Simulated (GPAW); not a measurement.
The system is Mg3GaO4.

```
Ga Mg O
1.0
     4.36349    0.00000    0.00000
     0.00000    4.36349    0.00000
     0.00000    0.00000    4.36349
Ga Mg O
1 3 4
Direct
  0.00000 0.00000 0.00000
  0.50000 0.50000 0.00000
  0.50000 0.00000 0.50000
  0.00000 0.50000 0.50000
  0.00000 0.50000 0.00000
  0.00000 0.00000 0.50000
  0.50000 0.50000 0.50000
  0.50000 0.00000 0.00000
```

The cell comes from a database or a generator and needn't be the stable form of this composition.

| Item | Value |
| --- | --- |
| Program | GPAW 26.7.0 |
| Task | relaxation of cell and atoms |
| Functional | PBEsol |
| Dispersion | D4 |
| Potentials or basis | PAW data sets generated in the run's folder for this functional |
| Cutoff | 800 eV |
| Basis | pw |
| k mesh | 5 × 5 × 5 |
| Occupations | fermi-dirac, width 0.05 eV |
| Spin | no spin polarisation |

At the start: pressure -5.9 GPa; volume 10.39 Å³/atom.

Q: Where does the relaxation end?

A: Over 4 steps the energy falls by 7.2 meV/atom and the volume is 9.99 Å³/atom (-3.8 %); space group Pm-3m (No. 221, to 0.05 Å).

The path:
```tsv
step	energy change (eV)	largest force (eV/Å)	pressure (GPa)	volume (Å³)
1	0.0000	0.0000	-5.86	83.08
2	-0.0058	0.0000	-5.58	82.91
3	-0.0573	0.0000	0.32	79.72
4	-0.0577	0.0000	-0.01	79.89
```

Final structure:
```xyz
8
Lattice="4.3069 0.0000 0.0000 0.0000 4.3069 0.0000 0.0000 0.0000 4.3069" Properties=species:S:1:pos:R:3 pbc="T T T"
Ga    0.0000    0.0000    0.0000
Mg    2.1534    2.1534    0.0000
Mg    2.1534    0.0000    2.1534
Mg    0.0000    2.1534    2.1534
O     0.0000    2.1534    0.0000
O     0.0000    0.0000    2.1534
O     2.1534    2.1534    2.1534
O     2.1534    0.0000    0.0000
```

Caveat: the data sets keep Ga 3d, Li 1s and Be 1s frozen, and some such compounds lay over 1.5 % in volume off other programs; the real-space grid changes only in steps as the cell moves; an odd number of electrons without spin polarisation forces a metal; a magnetic or distorted state may lie lower; pairwise dispersion overbinds metals, which lowers pressure and volume.

Cost: the PBEsol+D4 cell relaxation behind this (8 atoms in its input) took 2.2 min of wall time on one thread of Arm Neoverse V2. The host was shared with other jobs, which can slow a run.
